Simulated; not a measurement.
# P2C: a trial structure relaxed, part 3 of 3

Aim: relax a trial structure of P2C and see where it ends.

DFT PBE, scalar-relativistic, plane waves, PAW. The steps go on from the part before.

### Step 6. Final relaxation

The end of the coarse run is made exact in the group found at a tolerance of 0.06 Å and reduced to its primitive cell.

The input, input.yaml:

```yaml
crystal:
  lattice:
    - [3.1121231127, 0.0, 0.0]
    - [-1.5560615564, 2.6951776753, 0.0]
    - [0.0, 0.0, 3.8991911913]
  atoms:
    - { symbol: P, position: [0.3333333333, 0.6666666667, 0.3138143555] }
    - { symbol: P, position: [0.6666666667, 0.3333333333, 0.6861856445] }
    - { symbol: C, position: [0.0, 0.0, 0.0] }
basis:
  ecutwfc: 420
kpoints:
  mp_grid: { grid: [18, 18, 12] }
hamiltonian:
  xc: pbe
scf:
  occupations: { method: gaussian, width: 0.1 }
output:
  forces: true
  stress: true
  eigenvalues: true
  write_density: true
  write_potential: true
  elf: true
  volumetric_format: npy
relax:
  adjacent_minimum: "off"
  f_tol: 0.01
  max_steps: 80
  cell: { stress_tol: 0.05 }
```

The run is started by

```console
$ dft run input.yaml --threads 1 --pin off --max-ram 2560MiB --backend cpu --events-out ev --progress --plain --runs-dir out
```

Log:

```text
Warning: RAYON_NUM_THREADS=1 ignored (pool sized by the plan → 1); use --threads N
Engine: dft, x86_64-unknown-linux-gnu
Pseudopotentials: kind: paw
Pseudopotential: P, paw, valence charge 5, recommended cutoff 420 eV (normal), P.paw
Pseudopotential: C, paw, valence charge 4, recommended cutoff 420 eV (normal), C.paw
Functional definition: PBE
  parameter kappa = 0.804
  parameter beta = 0.06672455060314922
  exchange = pbe_x(kappa = kappa, mu = beta*pi^2/3)
  correlation = pbe_c(beta = beta)
Crystal: 3 atoms, lattice volume = 32.705 Å³
Basis set: ecut = 420 eV, 625 PW (Γ), exchange–correlation on 48×48×54 points (8 copies of the dense FFT grid, shifted against one another)
Bands: 11, of which v1, the nominal top of the filled ones, is band 7 counted from 1 (6 counted from 0)
Symmetry: 12 space group operations
Space group: P-3m1 (ITA 164), of the structure as read, at distance tolerance 3.2e-5 Å
k-points: 394 of 3888
Non-local potential: P, projectors of the file, l = 0: 2, l = 1: 2, l = 2: 2
Non-local potential: C, projectors of the file, l = 0: 2, l = 1: 2, l = 2: 1
PAW form: soft (Blöchl's): semilocal exchange-correlation on the pseudo side does not see the compensation charge
PAW one-centre angular grid: P, 110 points (default); XC on 64 Gauss nodes
PAW one-centre angular grid: C, 110 points (default); XC on 64 Gauss nodes
Initial density: superposition of atomic densities (neutral atoms: chi_scale 0, normalization atom), corrected by the library's trained network
Initial wavefunctions: pseudopotential atomic-orbital guess
Functional: x = pbe(κ = 0.804, μ = 0.2195149727645171), c = pbe(β = 0.06672455060314922)
SCF iter   1: F=—  HF=-1759.110228 eV  |F-HF|=—  |Δ(HF+E_count)|=         —  Δρ=3.64e-3  dr2=4.25e-3  ethr=1.77e-3  ⟨swp⟩=5.2  Hψ=29584  notcnv=0
preconditioner: auto → none  [metal: Δε(μ)=0.024 eV  Ē_g=11.184 eV  σ=0.100 eV  W_gap=0.13  n_scr=8 (ndim 8)  ℏωp=24.3 eV  f_vac=0.000  D(μ)=1.12/eV (n_scr^D=8)  sad-step TF]
SCF iter   2: F=—  HF=-1759.109441 eV  |F-HF|=—  |Δ(HF+E_count)|=   7.87e-4  Δρ=2.14e-3  dr2=1.81e-3  ethr=3.04e-5  ⟨swp⟩=1.7  Hψ=8264  notcnv=0
SCF iter   3: F=—  HF=-1759.109241 eV  |F-HF|=—  |Δ(HF+E_count)|=   2.00e-4  Δρ=7.19e-4  dr2=3.56e-4  ethr=1.29e-5  ⟨swp⟩=2.1  Hψ=6666  notcnv=0
SCF iter   4: F=—  HF=-1759.109136 eV  |F-HF|=—  |Δ(HF+E_count)|=   1.05e-4  Δρ=1.83e-4  dr2=1.42e-5  ethr=2.54e-6  ⟨swp⟩=2.4  Hψ=6540  notcnv=0
SCF iter   5: F=—  HF=-1759.109144 eV  |F-HF|=—  |Δ(HF+E_count)|=   8.55e-6  Δρ=2.54e-5  dr2=3.45e-7  ethr=1.01e-7  ⟨swp⟩=2.3  Hψ=6409  notcnv=0
SCF iter   6: F=-1759.109144 eV  HF=-1759.109144 eV  |F-HF|=3.57e-9  |Δ(HF+E_count)|=   8.10e-8  Δρ=3.23e-6  dr2=6.17e-9  ethr=7.14e-10  ⟨swp⟩=9.2  Hψ=30088  notcnv=0
SCF 1 converged in 6 iterations: F = -1759.109144 eV  dr2 = 6.17e-9
relax step   1: F+E_penalty+E_count = -1759.10914426 eV  Δ(F+E_penalty+E_count) = +0.000e0 eV  max|allowed force component| = 2.976e-1 eV/Å  Δτ_max = 0.0000 Å  P = +1.006 GPa  Ω = 32.705 Å³  (6 SCF iters, dr2 threshold 1.00e-7 eV, accepted)
Crystal: 3 atoms, lattice volume = 32.782 Å³
Basis set: ecut = 420 eV, 637 PW (Γ), exchange–correlation on 48×48×54 points (8 copies of the dense FFT grid, shifted against one another)
Initial density: handed on by an earlier stage of this run
Initial wavefunctions: those handed on with the density
iter 1 solved again at ethr=6.46e-7 eV; its pass at ethr=3.10e-3 eV (dr2=9.04e-5 eV) is discarded
SCF iter   1: F=—  HF=-1759.112006 eV  |F-HF|=—  |Δ(HF+E_count)|=         —  Δρ=6.80e-4  dr2=1.02e-4  ethr=6.46e-7  ⟨swp⟩=2.1  Hψ=32961  notcnv=0
preconditioner: auto → none  [metal: Δε(μ)=0.006 eV  Ē_g=11.163 eV  σ=0.100 eV  W_gap=0.03  n_scr=8 (ndim 8)  ℏωp=24.3 eV  f_vac=0.000  D(μ)=1.11/eV (n_scr^D=8)]
SCF iter   2: F=—  HF=-1759.112002 eV  |F-HF|=—  |Δ(HF+E_count)|=   4.42e-6  Δρ=2.91e-4  dr2=1.39e-5  ethr=6.46e-7  ⟨swp⟩=2.4  Hψ=6611  notcnv=0
SCF iter   3: F=—  HF=-1759.112003 eV  |F-HF|=—  |Δ(HF+E_count)|=   9.71e-7  Δρ=8.94e-5  dr2=1.63e-6  ethr=9.89e-8  ⟨swp⟩=1.6  Hψ=5591  notcnv=0
iter 4 did not close the SCF: its close was put off for the readings that it lacked (scf_convergence_deferred on its scf_iter line)
SCF iter   4: F=-1759.112003 eV  HF=-1759.112003 eV  |F-HF|=2.94e-9  |Δ(HF+E_count)|=   1.02e-8  Δρ=1.03e-5  dr2=1.85e-8  ethr=1.16e-8  ⟨swp⟩=2.1  Hψ=6386  notcnv=0
iter 5 did not close the SCF: its close was put off for the readings that it lacked (scf_convergence_deferred on its scf_iter line)
SCF iter   5: F=-1759.112003 eV  HF=-1759.112003 eV  |F-HF|=4.98e-11  |Δ(HF+E_count)|=   4.69e-9  Δρ=7.72e-7  dr2=1.02e-10  ethr=1.32e-10  ⟨swp⟩=2.1  Hψ=7109  notcnv=0
SCF iter   6: F=-1759.112003 eV  HF=-1759.112003 eV  |F-HF|=2.27e-12  |Δ(HF+E_count)|=  6.82e-11  Δρ=1.38e-7  dr2=3.59e-12  ethr=1.00e-12  ⟨swp⟩=3.9  Hψ=19479  notcnv=0
SCF 2 converged in 6 iterations: F = -1759.112003 eV  dr2 = 3.59e-12
relax step   2: F+E_penalty+E_count = -1759.11200305 eV  Δ(F+E_penalty+E_count) = -2.859e-3 eV  max|allowed force component| = 1.443e-1 eV/Å  Δτ_max = 0.0061 Å  P = +0.593 GPa  Ω = 32.782 Å³  energy of the carried Pulay correction = -7.763e-5 eV  (6 SCF iters, dr2 threshold 3.00e-7 eV, accepted)
Crystal: 3 atoms, lattice volume = 32.903 Å³
iter 1 solved again at ethr=2.84e-6 eV; its pass at ethr=3.10e-3 eV (dr2=3.97e-4 eV) is discarded
SCF iter   1: F=—  HF=-1759.113788 eV  |F-HF|=—  |Δ(HF+E_count)|=         —  Δρ=1.19e-3  dr2=4.22e-4  ethr=2.84e-6  ⟨swp⟩=2.5  Hψ=33070  notcnv=0
preconditioner: auto → none  [metal: Δε(μ)=0.004 eV  Ē_g=11.131 eV  σ=0.100 eV  W_gap=0.02  n_scr=8 (ndim 8)  ℏωp=24.2 eV  f_vac=0.000  D(μ)=1.22/eV (n_scr^D=8)]
SCF iter   2: F=—  HF=-1759.113719 eV  |F-HF|=—  |Δ(HF+E_count)|=   6.90e-5  Δρ=5.06e-4  dr2=4.29e-5  ethr=2.84e-6  ⟨swp⟩=2.5  Hψ=6295  notcnv=0
SCF iter   3: F=—  HF=-1759.113731 eV  |F-HF|=—  |Δ(HF+E_count)|=   1.25e-5  Δρ=1.80e-4  dr2=5.95e-6  ethr=3.06e-7  ⟨swp⟩=1.4  Hψ=4905  notcnv=0
iter 4 did not close the SCF: its close was put off for the readings that it lacked (scf_convergence_deferred on its scf_iter line)
SCF iter   4: F=-1759.113732 eV  HF=-1759.113732 eV  |F-HF|=5.42e-9  |Δ(HF+E_count)|=   3.20e-7  Δρ=1.65e-5  dr2=5.42e-8  ethr=4.25e-8  ⟨swp⟩=2.0  Hψ=6307  notcnv=0
iter 5 did not close the SCF: its close was put off for the readings that it lacked (scf_convergence_deferred on its scf_iter line)
SCF iter   5: F=-1759.113732 eV  HF=-1759.113732 eV  |F-HF|=3.80e-10  |Δ(HF+E_count)|=   1.39e-8  Δρ=2.08e-6  dr2=7.60e-10  ethr=3.87e-10  ⟨swp⟩=2.2  Hψ=7089  notcnv=0
SCF iter   6: F=-1759.113732 eV  HF=-1759.113732 eV  |F-HF|=1.91e-11  |Δ(HF+E_count)|=  4.78e-10  Δρ=3.65e-7  dr2=1.97e-11  ethr=5.43e-12  ⟨swp⟩=4.2  Hψ=21431  notcnv=0
SCF 3 converged in 6 iterations: F = -1759.113732 eV  dr2 = 1.97e-11
relax step   3: F+E_penalty+E_count = -1759.11373155 eV  Δ(F+E_penalty+E_count) = -1.729e-3 eV  max|allowed force component| = 1.580e-2 eV/Å  Δτ_max = 0.0074 Å  P = -0.146 GPa  Ω = 32.903 Å³  energy of the carried Pulay correction = -1.990e-4 eV  (6 SCF iters, dr2 threshold 3.00e-7 eV, accepted)
Crystal: 3 atoms, lattice volume = 32.875 Å³
iter 1 solved again at ethr=2.61e-7 eV; its pass at ethr=3.10e-3 eV (dr2=3.65e-5 eV) is discarded
SCF iter   1: F=—  HF=-1759.113850 eV  |F-HF|=—  |Δ(HF+E_count)|=         —  Δρ=3.03e-4  dr2=3.59e-5  ethr=2.61e-7  ⟨swp⟩=2.5  Hψ=31689  notcnv=0
preconditioner: auto → none  [metal: Δε(μ)=0.010 eV  Ē_g=11.137 eV  σ=0.100 eV  W_gap=0.06  n_scr=8 (ndim 8)  ℏωp=24.2 eV  f_vac=0.000  D(μ)=1.24/eV (n_scr^D=8)]
SCF iter   2: F=—  HF=-1759.113854 eV  |F-HF|=—  |Δ(HF+E_count)|=   3.54e-6  Δρ=1.11e-4  dr2=2.89e-6  ethr=2.56e-7  ⟨swp⟩=2.3  Hψ=5790  notcnv=0
iter 3 did not close the SCF: its close was put off for the readings that it lacked (scf_convergence_deferred on its scf_iter line)
SCF iter   3: F=-1759.113854 eV  HF=-1759.113854 eV  |F-HF|=1.13e-8  |Δ(HF+E_count)|=   1.72e-7  Δρ=2.61e-5  dr2=1.28e-7  ethr=2.06e-8  ⟨swp⟩=2.2  Hψ=5947  notcnv=0
iter 4 did not close the SCF: its close was put off for the readings that it lacked (scf_convergence_deferred on its scf_iter line)
SCF iter   4: F=-1759.113854 eV  HF=-1759.113854 eV  |F-HF|=8.37e-9  |Δ(HF+E_count)|=   1.79e-8  Δρ=4.87e-6  dr2=1.31e-8  ethr=9.15e-10  ⟨swp⟩=2.4  Hψ=6523  notcnv=0
iter 5 did not close the SCF: its close was put off for the readings that it lacked (scf_convergence_deferred on its scf_iter line)
SCF iter   5: F=-1759.113854 eV  HF=-1759.113854 eV  |F-HF|=3.46e-11  |Δ(HF+E_count)|=   2.52e-9  Δρ=7.26e-7  dr2=1.37e-10  ethr=9.34e-11  ⟨swp⟩=2.5  Hψ=6797  notcnv=0
SCF iter   6: F=-1759.113854 eV  HF=-1759.113854 eV  |F-HF|=8.64e-12  |Δ(HF+E_count)|=  2.27e-11  Δρ=1.52e-7  dr2=1.07e-11  ethr=1.00e-12  ⟨swp⟩=3.9  Hψ=20151  notcnv=0
SCF 4 converged in 6 iterations: F = -1759.113854 eV  dr2 = 1.07e-11
relax step   4: F+E_penalty+E_count = -1759.11385379 eV  Δ(F+E_penalty+E_count) = -1.222e-4 eV  max|allowed force component| = 1.142e-3 eV/Å  Δτ_max = 0.0013 Å  P = -0.043 GPa  Ω = 32.875 Å³  energy of the carried Pulay correction = -1.704e-4 eV  (6 SCF iters, dr2 threshold 1.42e-7 eV, accepted)
Crystal: 3 atoms, lattice volume = 32.860 Å³
iter 1 solved again at ethr=7.85e-8 eV; its pass at ethr=3.10e-3 eV (dr2=1.10e-5 eV) is discarded
SCF iter   1: F=—  HF=-1759.113874 eV  |F-HF|=—  |Δ(HF+E_count)|=         —  Δρ=1.66e-4  dr2=1.09e-5  ethr=7.85e-8  ⟨swp⟩=2.5  Hψ=31681  notcnv=0
preconditioner: auto → none  [metal: Δε(μ)=0.001 eV  Ē_g=11.139 eV  σ=0.100 eV  W_gap=0.00  n_scr=8 (ndim 8)  ℏωp=24.2 eV  f_vac=0.000  D(μ)=1.25/eV (n_scr^D=8)]
SCF iter   2: F=—  HF=-1759.113882 eV  |F-HF|=—  |Δ(HF+E_count)|=   7.83e-6  Δρ=6.01e-5  dr2=8.35e-7  ethr=7.79e-8  ⟨swp⟩=2.3  Hψ=5810  notcnv=0
SCF iter   3: F=—  HF=-1759.113882 eV  |F-HF|=—  |Δ(HF+E_count)|=   4.21e-8  Δρ=1.46e-5  dr2=3.91e-8  ethr=5.96e-9  ⟨swp⟩=2.2  Hψ=6009  notcnv=0
iter 4 did not close the SCF: its close was put off for the readings that it lacked (scf_convergence_deferred on its scf_iter line)
SCF iter   4: F=-1759.113882 eV  HF=-1759.113882 eV  |F-HF|=2.06e-9  |Δ(HF+E_count)|=   6.30e-9  Δρ=2.90e-6  dr2=3.74e-9  ethr=2.79e-10  ⟨swp⟩=2.4  Hψ=6544  notcnv=0
iter 5 did not close the SCF: its close was put off for the readings that it lacked (scf_convergence_deferred on its scf_iter line)
SCF iter   5: F=-1759.113882 eV  HF=-1759.113882 eV  |F-HF|=8.64e-12  |Δ(HF+E_count)|=  4.87e-10  Δρ=3.99e-7  dr2=3.82e-11  ethr=2.67e-11  ⟨swp⟩=2.5  Hψ=6823  notcnv=0
SCF iter   6: F=-1759.113882 eV  HF=-1759.113882 eV  |F-HF|=2.73e-12  |Δ(HF+E_count)|=  8.19e-12  Δρ=8.53e-8  dr2=3.48e-12  ethr=1.00e-12  ⟨swp⟩=4.0  Hψ=19335  notcnv=0
SCF 5 converged in 6 iterations: F = -1759.113882 eV  dr2 = 3.48e-12
relax step   5: F+E_penalty+E_count = -1759.11388163 eV  Δ(F+E_penalty+E_count) = -2.784e-5 eV  max|allowed force component| = 1.757e-4 eV/Å  Δτ_max = 0.0005 Å  P = +0.006 GPa  Ω = 32.860 Å³  energy of the carried Pulay correction = -1.555e-4 eV  (6 SCF iters, accepted)
Initial wavefunctions: pseudopotential atomic-orbital guess (no wavefunctions were taken with the density)
iter 1 solved again at ethr=2.86e-7 eV; its pass at ethr=3.10e-3 eV (dr2=4.01e-5 eV) is discarded
SCF iter   1: F=—  HF=-1759.114027 eV  |F-HF|=—  |Δ(HF+E_count)|=         —  Δρ=2.05e-5  dr2=1.88e-8  ethr=2.86e-7  ⟨swp⟩=3.2  Hψ=42021  notcnv=0
eigensolver tolerance schedule: the retry pair's looser diagonalisation over-reported the residual by 2127.65 of it (diagonalisation noise at 0.24 of the residual, at the tolerance the schedule requests for it); recorded, not acted on — ethr = c·dr2/N_el stays at c = 1.0e-1
preconditioner: auto → none  [metal: Δε(μ)=0.015 eV  Ē_g=11.139 eV  σ=0.100 eV  W_gap=0.08  n_scr=8 (ndim 8)  ℏωp=24.2 eV  f_vac=0.000  D(μ)=1.25/eV (n_scr^D=8)]
SCF iter   2: F=—  HF=-1759.114037 eV  |F-HF|=—  |Δ(HF+E_count)|=   1.02e-5  Δρ=1.02e-5  dr2=3.57e-9  ethr=1.34e-10  ⟨swp⟩=2.2  Hψ=7133  notcnv=0
SCF iter   3: F=—  HF=-1759.114037 eV  |F-HF|=—  |Δ(HF+E_count)|=   2.76e-8  Δρ=1.17e-6  dr2=9.52e-11  ethr=2.55e-11  ⟨swp⟩=2.0  Hψ=7014  notcnv=0
iter 4 did not close the SCF: its close was put off for the readings that it lacked (scf_convergence_deferred on its scf_iter line)
SCF iter   4: F=-1759.114037 eV  HF=-1759.114037 eV  |F-HF|=1.48e-11  |Δ(HF+E_count)|=  3.28e-10  Δρ=1.97e-7  dr2=2.14e-11  ethr=1.00e-12  ⟨swp⟩=2.1  Hψ=6790  notcnv=0
iter 5 did not close the SCF: its close was put off for the readings that it lacked (scf_convergence_deferred on its scf_iter line)
SCF iter   5: F=-1759.114037 eV  HF=-1759.114037 eV  |F-HF|=0.00e0  |Δ(HF+E_count)|=  4.09e-12  Δρ=4.77e-8  dr2=2.40e-13  ethr=1.00e-12  ⟨swp⟩=1.0  Hψ=4339  notcnv=0
iter 6 did not close the SCF: its close was put off for the readings that it lacked (scf_convergence_deferred on its scf_iter line)
SCF iter   6: F=-1759.114037 eV  HF=-1759.114037 eV  |F-HF|=9.09e-13  |Δ(HF+E_count)|=  4.55e-13  Δρ=6.13e-9  dr2=6.40e-15  ethr=1.00e-12  ⟨swp⟩=1.0  Hψ=4334  notcnv=0
iter 7 did not close the SCF: its close was put off for the readings that it lacked (scf_convergence_deferred on its scf_iter line)
SCF iter   7: F=-1759.114037 eV  HF=-1759.114037 eV  |F-HF|=4.55e-13  |Δ(HF+E_count)|=  9.09e-13  Δρ=1.67e-9  dr2=1.74e-15  ethr=1.00e-12  ⟨swp⟩=1.0  Hψ=4334  notcnv=0
SCF iter   8: F=-1759.114037 eV  HF=-1759.114037 eV  |F-HF|=2.27e-13  |Δ(HF+E_count)|=  4.55e-13  Δρ=3.44e-10  dr2=6.44e-17  ethr=1.00e-12  ⟨swp⟩=2.0  Hψ=12392  notcnv=0
SCF 6 converged in 8 iterations: F = -1759.114037 eV  dr2 = 6.44e-17
relax step   6: F+E_penalty+E_count = -1759.11403722 eV  Δ(F+E_penalty+E_count) = -1.556e-4 eV  max|allowed force component| = 2.365e-4 eV/Å  Δτ_max = 0.0000 Å  P = +0.014 GPa  Ω = 32.860 Å³  stress off target by 1.55e-2 GPa  SCF on the basis re-selected at this cell (its energy is not comparable with the rows above)  (8 SCF iters)
basis re-selected at this cell: Δ(F+E_penalty+E_count) = -1.556e-4 eV, ΔP = +0.009 GPa vs the last step (what re-selecting the basis moved, of the pressure what is left beyond the Pulay correction that the steps carried, after the strain that the cell walked since its last selection, with what the two solves' SCF thresholds leave and, on support functions, any second-order correction that the steps lacked; it is no measure of the basis error at this ecutwfc). This SCF's stress stands 1.55e-2 GPa from its target on what of the cell is left free (relax.cell.stress_tol is 5.00e-2 GPa) and its largest allowed force component is 2.36e-4 eV/Å (relax.f_tol is 1.00e-2 eV/Å): within both
SCF converged after 8 iterations
Free energy (F): -1759.114037 eV
Harris-Foulkes:  -1759.114037 eV  (|F-HF|=2.27e-13)
Internal energy: -1759.107782 eV  (E = F + TS)
E sigma→0 (E₀):  -1759.110910 eV
Entropy (-TS):   -0.006255 eV (-2.085 meV/atom)
Fermi energy:    12.380701 eV
--- Per-component energies (eV) ---
  E_band       = 72.967728
  E_kinetic    = 229.842310
  E_local      = -90.238361  (includes V_loc(G=0)·N_el)
  E_nonlocal   = 93.099031
  E_hartree    = 21.845746
  E_xc         = -172.535442
  E_vxc        = -183.390149  (∫ρ·V_xc dr)
  E_paw        = -1236.445168  (= ΣΔE_a)
  E_vpaw       = -20.036606  (= ΣTr[D̂ρ^β])
  E_aug_tail   = 0.000012  (compensation charges beyond the density's cutoff)
  E_ewald      = -604.675910
  E_smearing   = -0.006255  (= −TS)
  E_closure    = 0.000000  (closes the sum)
  Σ components = -1759.114037   (vs F -1759.114037, Δ=0.00e0)
--- Forces (eV/Å), atoms counted from 1 ---
  atom   1  P      0.00000000     0.00000000    -0.00023647
  atom   2  P     -0.00000000    -0.00000000     0.00023647
  atom   3  C      0.00000000     0.00000000     0.00000000
  max |Σ_I F_I| component: 4.63e-18 eV/Å
--- Stress (GPa, compression-positive) ---
        0.015540      -0.000000       0.000000
       -0.000000       0.015540      -0.000000
        0.000000      -0.000000       0.011724
  P = ⅓ Tr σ = 0.0143 GPa (0.143 kbar)
--- Band table (eV; the first three rows and the last of 394) ---
  k-point 0: bands = ["-5.5555", "2.5922", "3.1355", "10.3359", "10.3359", "11.8864", "11.8864", "14.5426", "15.6681", "18.5747", "18.8326"]
  k-point 1: bands = ["-5.4947", "1.5530", "4.2478", "10.3527", "10.3527", "11.9421", "11.9421", "14.5304", "15.6906", "18.4219", "18.4219"]
  k-point 2: bands = ["-5.3124", "0.3702", "5.6432", "10.3992", "10.3992", "12.1082", "12.1082", "14.4590", "15.7640", "17.5672", "17.5672"]
  k-point 393: bands = ["1.0507", "1.7265", "1.7265", "4.1520", "4.1520", "4.4601", "15.0234", "16.7290", "16.7290", "18.9680", "19.1085"]
--- Relaxed structure (5 steps of the walk, 5 accepted, 1 SCFs on fresh bases) ---
  F+E_penalty+E_count = -1759.11403722 eV   max|allowed force component| = 2.365e-4 eV/Å   (the final SCF, on the basis selected at the relaxed cell)
  cell:  # Å, volume = 32.8598 Å³
    - [3.1090139911394177, 2.8838681008639464e-11, -1.81176179620165e-32]
    - [-1.554506995594684, 2.6924850970335643, 3.6760757585478343e-32]
    - [-2.3325831045923353e-32, 3.569321797631224e-32, 3.925445294445802]
  atoms:
    - { symbol: P, position: [0.33333333333333326, 0.6666666666666665, 0.3098900447198146] }
    - { symbol: P, position: [0.6666666666666666, 0.33333333333333326, 0.6901099552801851] }
    - { symbol: C, position: [-3.744057636314271e-36, -1.1785668106424905e-35, -2.7440590310176686e-36] }
```

Run time: 58 s. Hardware: 1 thread of Intel Xeon at 2.70GHz, shared host; peak memory 0.47 GiB.

Relaxation path:

```csv
step,E - E(step 1) (eV/cell),largest force component (eV/Å),pressure (GPa),volume (Å³)
1,0.0000,0.2976,1.01,32.71
2,-0.0029,0.1443,0.59,32.78
3,-0.0046,0.0158,-0.15,32.90
4,-0.0047,0.0011,-0.04,32.87
5,-0.0047,0.0002,0.01,32.86
6,-0.0049,0.0002,0.01,32.86
```

Step 1 is the start. Step 6 repeats the geometry before it on a plane-wave basis chosen anew for that cell, so its energy need not be comparable with the rows above.

|  | before | after | change |
| --- | --- | --- | --- |
| a (Å) | 3.112 | 3.109 | -0.1 % |
| b (Å) | 3.112 | 3.109 | -0.1 % |
| c (Å) | 3.899 | 3.925 | +0.7 % |
| volume (Å³/atom) | 10.90 | 10.95 | +0.5 % |
| shortest distance (Å) | 2.174 | 2.168 | -0.3 % |
| space group (0.01 Å) | P-3m1 | P-3m1 | same |

The run keeps the 12 symmetry operations of the start, so it could not have lowered the symmetry.

Density in a lattice plane of the grid's cell (edges 3.11 and 3.93 Å, at 0.333 of the third edge), which holds P.

Values in e/Å³, 12 rows by 10 columns:
```
0.38 0.40 0.40 0.38 0.38 0.42 0.47 0.48 0.45 0.39
0.38 0.30 0.29 0.35 0.49 0.64 0.61 0.59 0.65 0.55
0.39 0.24 0.22 0.33 0.56 0.63 0.28 0.20 0.53 0.63
0.40 0.24 0.21 0.33 0.58 0.60 0.20 0.11 0.47 0.64
0.40 0.27 0.25 0.35 0.56 0.72 0.53 0.47 0.67 0.64
0.40 0.34 0.33 0.38 0.48 0.61 0.67 0.67 0.64 0.52
0.40 0.42 0.42 0.41 0.40 0.39 0.39 0.38 0.38 0.38
0.40 0.49 0.50 0.44 0.33 0.24 0.20 0.19 0.22 0.29
0.39 0.54 0.56 0.45 0.29 0.17 0.12 0.11 0.15 0.24
0.38 0.55 0.58 0.44 0.27 0.15 0.10 0.09 0.12 0.22
0.38 0.54 0.57 0.43 0.26 0.16 0.12 0.11 0.14 0.22
0.37 0.49 0.51 0.41 0.29 0.23 0.21 0.21 0.22 0.27
```
Columns run along the first of these edges and rows up along the second, over one cell in 10 and 12 even steps from the bottom left corner. Atoms in the plane (fractional): P at (0.67, 0.69).

ELF in the same plane.

Values, 12 rows by 10 columns:
```
0.48 0.51 0.52 0.48 0.49 0.58 0.62 0.63 0.61 0.52
0.52 0.38 0.35 0.45 0.66 0.75 0.55 0.49 0.71 0.71
0.54 0.25 0.20 0.43 0.69 0.54 0.05 0.01 0.34 0.71
0.56 0.24 0.18 0.44 0.68 0.42 0.03 0.01 0.22 0.68
0.59 0.33 0.28 0.50 0.73 0.69 0.29 0.20 0.57 0.75
0.61 0.49 0.47 0.57 0.69 0.75 0.68 0.66 0.73 0.71
0.59 0.59 0.58 0.59 0.57 0.53 0.50 0.49 0.51 0.55
0.56 0.63 0.64 0.58 0.45 0.29 0.22 0.20 0.25 0.39
0.54 0.70 0.72 0.60 0.38 0.17 0.08 0.06 0.12 0.29
0.52 0.71 0.75 0.60 0.33 0.12 0.05 0.04 0.08 0.24
0.48 0.67 0.70 0.56 0.30 0.12 0.07 0.07 0.10 0.23
0.46 0.60 0.63 0.51 0.33 0.24 0.25 0.26 0.25 0.30
```
Columns run along the first of these edges and rows up along the second, over one cell in 10 and 12 even steps from the bottom left corner. Atoms in the plane (fractional): P at (0.67, 0.69).

Both are smooth fields of the valence electrons: close to the nuclei they are not physical.

The highest ELF values outside the cores: 0.85 on the P–P line, 0.9 Å from P; 0.84 on the P–C line, 0.8 Å from P; 0.80 on the C–P line, 0.8 Å from C.

### Step 7. What came out

This closing draws on all 3 parts. Changes of volume or cell count from the first structure of part 1.

```
                              quantity                                                                       value
symmetry at the end (tolerance 0.05 Å)                                                 space group P-3m1 (No. 164)
                     conventional cell  a = 3.109 Å, b = 3.109 Å, c = 3.925 Å, α = 90.00°, β = 90.00°, γ = 120.00°
                                volume                                                               10.95 Å³/atom
     energy over the elements, black P                                                               +1.06 eV/atom
                       gap on the mesh                                                                none (metal)
```

**Reading.** The space group P-3m1 (No. 164) is kept, and the volume per atom shrinks by 40.4 % from the first guess. With a positive formation energy it can't be a ground state. No finished test with a distortion of lower symmetry is shown, so the end may be a saddle point. Other magnetic orders were not searched.
